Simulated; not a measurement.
# C₂₇H₁₈N₂: single points with varied inputs, part 2 of 2

Gaussian basis; the settings change from run to run.

## (4) wPBEh/6-31++G**

This run has coordinates scaled by 0.96, density fitting with def2-universal-jkfit, finite nuclei, high accuracy.

Input file in.yaml:

```yaml
crystal:
  periodic: [false, false, false]
  atoms:
    - {symbol: C, position_ang: [-8.962206, 0.592879, -1.587989]}
    - {symbol: N, position_ang: [-8.331036, 0.417241, -0.364566]}
    - {symbol: C, position_ang: [-9.076577, 0.409293, 0.805943]}
    - {symbol: C, position_ang: [-7.013732, 0.341330, -0.307593]}
    - {symbol: C, position_ang: [-6.362895, 0.211313, 0.882112]}
    - {symbol: C, position_ang: [-5.033443, 0.129179, 0.933581]}
    - {symbol: C, position_ang: [-4.277161, 0.172301, -0.190304]}
    - {symbol: C, position_ang: [-2.915933, 0.090691, -0.131837]}
    - {symbol: C, position_ang: [-1.742621, 0.020535, -0.081423]}
    - {symbol: C, position_ang: [-0.379465, -0.042185, -0.021770]}
    - {symbol: C, position_ang: [0.361678, 1.089444, 0.086835]}
    - {symbol: C, position_ang: [1.692866, 1.032326, 0.145663]}
    - {symbol: C, position_ang: [2.334906, -0.161349, 0.098630]}
    - {symbol: C, position_ang: [3.698134, -0.219432, 0.159116]}
    - {symbol: C, position_ang: [4.871840, -0.265402, 0.211563]}
    - {symbol: C, position_ang: [6.234191, -0.317084, 0.272427]}
    - {symbol: C, position_ang: [6.979845, -0.251454, -0.859999]}
    - {symbol: C, position_ang: [8.310269, -0.299074, -0.802552]}
    - {symbol: C, position_ang: [8.941727, -0.414226, 0.393668]}
    - {symbol: C, position_ang: [10.298486, -0.461754, 0.454465]}
    - {symbol: C, position_ang: [11.474757, -0.502277, 0.506160]}
    - {symbol: C, position_ang: [12.782595, -0.548007, 0.565095]}
    - {symbol: N, position_ang: [13.905695, -0.587071, 0.616280]}
    - {symbol: C, position_ang: [8.199389, -0.480135, 1.528357]}
    - {symbol: C, position_ang: [6.869162, -0.432020, 1.466693]}
    - {symbol: C, position_ang: [1.597585, -1.294503, -0.007366]}
    - {symbol: C, position_ang: [0.266218, -1.234792, -0.065740]}
    - {symbol: C, position_ang: [-4.923544, 0.307465, -1.373865]}
    - {symbol: C, position_ang: [-6.252486, 0.390184, -1.436294]}
    - {symbol: H, position_ang: [-8.675984, 1.499703, -2.062669]}
    - {symbol: H, position_ang: [-10.004959, 0.619151, -1.440539]}
    - {symbol: H, position_ang: [-8.749436, -0.201805, -2.258589]}
    - {symbol: H, position_ang: [-8.843487, 1.231592, 1.437647]}
    - {symbol: H, position_ang: [-10.100851, 0.464830, 0.566047]}
    - {symbol: H, position_ang: [-8.922403, -0.479368, 1.365393]}
    - {symbol: H, position_ang: [-6.901398, 0.174997, 1.779383]}
    - {symbol: H, position_ang: [-4.558372, 0.026757, 1.863758]}
    - {symbol: H, position_ang: [-0.128701, 2.016209, 0.122804]}
    - {symbol: H, position_ang: [2.256618, 1.913457, 0.227852]}
    - {symbol: H, position_ang: [6.494545, -0.162259, -1.785573]}
    - {symbol: H, position_ang: [8.880607, -0.248320, -1.681457]}
    - {symbol: H, position_ang: [8.683838, -0.568873, 2.454507]}
    - {symbol: H, position_ang: [6.298142, -0.482828, 2.345040]}
    - {symbol: H, position_ang: [2.087152, -2.221823, -0.044248]}
    - {symbol: H, position_ang: [-0.297990, -2.115363, -0.149640]}
    - {symbol: H, position_ang: [-4.361958, 0.345270, -2.259642]}
    - {symbol: H, position_ang: [-6.703588, 0.495238, -2.375363]}
basis:
  gaussian: {orbitals: "6-31++G**", fitting: {mean_field: def2-universal-jkfit}, nuclear_model: gaussian}
hamiltonian: {xc: {name: wPBEh}}
accuracy: high
scf: {omitted_lower_state_checks: [starts]}
output: {forces: true}
```

Command:

```console
$ dft run in.yaml --threads 2 --pin off --events-out ev --progress --plain --max-ram 22528MiB --backend cuda --devices 0, --max-vram 18GiB
```

The log of the run, cut to the lines that bear on the results:

```text
Functional definition: wPBEh
  name "wPBEh"
  cite "Heyd, Scuseria & Ernzerhof, J. Chem. Phys. 118, 8207 (2003) doi:10.1063/1.1564060"
  cite "Krukau, Vydrov, Izmaylov & Scuseria, J. Chem. Phys. 125, 224106 (2006) doi:10.1063/1.2404663"
  cite "Heyd & Scuseria, J. Chem. Phys. 120, 7274 (2004) doi:10.1063/1.1668634"
  cite "Ernzerhof & Perdew, J. Chem. Phys. 109, 3313 (1998) doi:10.1063/1.476928"
  cite "Perdew, Burke & Ernzerhof, Phys. Rev. Lett. 77, 3865 (1996) doi:10.1103/PhysRevLett.77.3865"
  parent pbe
[...]
2503 factors; integrals over basis functions are off by at most 1.8e-1 eV
2503 factors; integrals over basis functions are off by at most 2.5e-8 eV
[...]
mean field -31231.22999276 eV, -1147.7265329460 hartree, gradient 3.8e-8 eV, S^2 0.000000; 0 other end points of the search recorded, 9 dependent functions left out
[...]
Atom 38 at     2.256618     1.913457     0.227852 Å, force     0.782673     1.238813     0.118055 eV/Å
Atom 39 at     6.494545    -0.162259    -1.785573 Å, force    -0.675137     0.124901    -1.299236 eV/Å
Atom 40 at     8.880607    -0.248320    -1.681457 Å, force     0.794527     0.073449    -1.237291 eV/Å
Atom 41 at     8.683838    -0.568873     2.454507 Å, force     0.674030    -0.124778     1.303336 eV/Å
Atom 42 at     6.298142    -0.482828     2.345040 Å, force    -0.796168    -0.071183     1.233561 eV/Å
Atom 43 at     2.087152    -2.221823    -0.044248 Å, force     0.678464    -1.303298    -0.049650 eV/Å
Atom 44 at    -0.297990    -2.115363    -0.149640 Å, force    -0.786273    -1.234945    -0.113098 eV/Å
Atom 45 at    -4.361958     0.345270    -2.259642 Å, force     0.787385     0.060725    -1.246505 eV/Å
Atom 46 at    -6.703588     0.495238    -2.375363 Å, force    -0.614145     0.146419    -1.324530 eV/Å
Dipole moment:    -2.270282     0.115920    -0.099452 e Å
Checks for a lower state left out: starts
```

It took 19 s on 1 × H100 (card shared with other runs) with 2 threads of AMD EPYC 7R13, shared host.

Largest force 5.814 eV/Å, dipole 10.93 D.

## (5) r2SCANh/cc-pVDZ

Set apart from the defaults: multiplicity 3, atoms shaken by 0.03 Å, density fitting with def2-universal-jkfit.

Input file in.yaml:

```yaml
crystal:
  periodic: [false, false, false]
  atoms:
    - {symbol: C, position_ang: [-9.327805, 0.582399, -1.642813]}
    - {symbol: N, position_ang: [-8.719558, 0.370421, -0.342439]}
    - {symbol: C, position_ang: [-9.471069, 0.385833, 0.882268]}
    - {symbol: C, position_ang: [-7.371851, 0.371334, -0.310469]}
    - {symbol: C, position_ang: [-6.582019, 0.273139, 0.906746]}
    - {symbol: C, position_ang: [-5.261565, 0.145490, 0.987414]}
    - {symbol: C, position_ang: [-4.466189, 0.137198, -0.170082]}
    - {symbol: C, position_ang: [-3.064432, 0.106732, -0.105792]}
    - {symbol: C, position_ang: [-1.811674, 0.013115, -0.103479]}
    - {symbol: C, position_ang: [-0.409265, -0.088955, 0.007224]}
    - {symbol: C, position_ang: [0.371962, 1.114716, 0.050286]}
    - {symbol: C, position_ang: [1.788045, 1.039551, 0.109804]}
    - {symbol: C, position_ang: [2.420708, -0.142577, 0.130938]}
    - {symbol: C, position_ang: [3.836027, -0.198401, 0.184777]}
    - {symbol: C, position_ang: [5.076604, -0.271774, 0.236291]}
    - {symbol: C, position_ang: [6.533575, -0.266553, 0.312372]}
    - {symbol: C, position_ang: [7.254923, -0.278715, -0.923664]}
    - {symbol: C, position_ang: [8.640893, -0.325281, -0.796561]}
    - {symbol: C, position_ang: [9.322370, -0.439498, 0.446783]}
    - {symbol: C, position_ang: [10.749522, -0.473907, 0.433006]}
    - {symbol: C, position_ang: [11.984992, -0.485565, 0.526768]}
    - {symbol: C, position_ang: [13.322037, -0.583960, 0.560584]}
    - {symbol: N, position_ang: [14.519477, -0.591784, 0.626714]}
    - {symbol: C, position_ang: [8.517791, -0.520251, 1.528953]}
    - {symbol: C, position_ang: [7.154745, -0.438785, 1.489758]}
    - {symbol: C, position_ang: [1.671240, -1.338657, 0.003664]}
    - {symbol: C, position_ang: [0.277014, -1.238364, -0.048326]}
    - {symbol: C, position_ang: [-5.143552, 0.317356, -1.417722]}
    - {symbol: C, position_ang: [-6.526676, 0.388870, -1.539714]}
    - {symbol: H, position_ang: [-9.022039, 1.541647, -2.120513]}
    - {symbol: H, position_ang: [-10.436959, 0.654613, -1.544110]}
    - {symbol: H, position_ang: [-9.124932, -0.195582, -2.325985]}
    - {symbol: H, position_ang: [-9.202885, 1.272827, 1.468040]}
    - {symbol: H, position_ang: [-10.484431, 0.513618, 0.546066]}
    - {symbol: H, position_ang: [-9.320216, -0.498629, 1.349953]}
    - {symbol: H, position_ang: [-7.235392, 0.203069, 1.794824]}
    - {symbol: H, position_ang: [-4.768573, 0.034960, 1.969259]}
    - {symbol: H, position_ang: [-0.124399, 2.107030, 0.127141]}
    - {symbol: H, position_ang: [2.331115, 1.978484, 0.240239]}
    - {symbol: H, position_ang: [6.746735, -0.144848, -1.845459]}
    - {symbol: H, position_ang: [9.245200, -0.297839, -1.699170]}
    - {symbol: H, position_ang: [8.972767, -0.546418, 2.564192]}
    - {symbol: H, position_ang: [6.541440, -0.543983, 2.490599]}
    - {symbol: H, position_ang: [2.184834, -2.288949, -0.031730]}
    - {symbol: H, position_ang: [-0.300754, -2.200818, -0.205245]}
    - {symbol: H, position_ang: [-4.583917, 0.364744, -2.388239]}
    - {symbol: H, position_ang: [-7.051386, 0.478067, -2.483554]}
basis:
  gaussian: {orbitals: cc-pVDZ, fitting: {mean_field: def2-universal-jkfit}}
magnetization: {spin_polarized: true, initial_magnetization: 2}
hamiltonian: {xc: {name: r2SCANh}}
scf: {omitted_lower_state_checks: [starts]}
output: {forces: true}
```

Launched as before.

The log of the run, cut to the lines that bear on the results:

```text
Functional definition: r2SCANh
  name "r2SCANh"
  cite "Bursch, Neugebauer, Ehlert & Grimme, J. Chem. Phys. 156, 134105 (2022) doi:10.1063/5.0086040"
  cite "Furness, Kaplan, Ning, Perdew & Sun, J. Phys. Chem. Lett. 11, 8208 (2020) doi:10.1021/acs.jpclett.0c02405"
  cite "Furness, Kaplan, Ning, Perdew & Sun, J. Phys. Chem. Lett. 11, 9248 (2020) doi:10.1021/acs.jpclett.0c03077"
  parent r2scan
[...]
2503 factors; integrals over basis functions are off by at most 2.3e-1 eV
[...]
mean field -31245.10352468 eV, -1148.2363758401 hartree, gradient 1.5e-5 eV, S^2 2.022923; 0 other end points of the search recorded, 0 dependent functions left out
[...]
reference -31245.10355116 eV, -1148.2363768134 hartree; 98, 96 occupied and 398, 400 virtual orbitals, 2503 factors
Total energy: -31245.10355116 eV, -1148.2363768134 hartree
[...]
Atom 38 at     2.331115     1.978484     0.240239 Å, force     0.110560    -0.114756    -0.192114 eV/Å
Atom 39 at     6.746735    -0.144848    -1.845459 Å, force    -0.383565    -0.016558    -0.952658 eV/Å
Atom 40 at     9.245200    -0.297839    -1.699170 Å, force     0.124680     0.032228    -0.186034 eV/Å
Atom 41 at     8.972767    -0.546418     2.564192 Å, force    -0.269447    -0.233552    -1.154622 eV/Å
Atom 42 at     6.541440    -0.543983     2.490599 Å, force     1.249669     0.344886    -2.145923 eV/Å
Atom 43 at     2.184834    -2.288949    -0.031730 Å, force     0.025279    -0.283374    -0.040702 eV/Å
Atom 44 at    -0.300754    -2.200818    -0.205245 Å, force     0.600418     1.031497     0.335116 eV/Å
Atom 45 at    -4.583917     0.364744    -2.388239 Å, force    -0.187953    -0.087281     1.041334 eV/Å
Atom 46 at    -7.051386     0.478067    -2.483554 Å, force     0.435341     0.045816    -0.400991 eV/Å
Dipole moment:    -4.696918     0.218043    -0.202647 e Å
Checks for a lower state left out: starts
```

It took 23 s on 1 × H100 (card shared with other runs) with 2 threads of AMD EPYC 7R13, shared host.

Largest force 5.079 eV/Å, dipole 22.61 D, ⟨S²⟩ 2.023.

## (6) All runs side by side

```
          level  charge  multiplicity  geometry  functions  energy (eV)  time
   B3LYP/6-31G*       0             1    scaled        471   -31194.935  13 s
 wB97/def2-SVPD       1             2    shaken        724   -31170.625  56 s
wPBEh/6-31++G**       0             1    scaled        650   -31231.230  19 s
r2SCANh/cc-pVDZ       0             3    shaken        496   -31245.104  23 s
```

## (7) What came out

What follows sums up all 2 parts.

```
quantity                 value
    runs                     4
quickest    B3LYP/6-31G*, 13 s
 slowest  wB97/def2-SVPD, 56 s
```

In words: The runs differ in state or geometry as well as level, so their energies can't be set against each other. wB97/def2-SVPD took 4 times as long as B3LYP/6-31G*. 
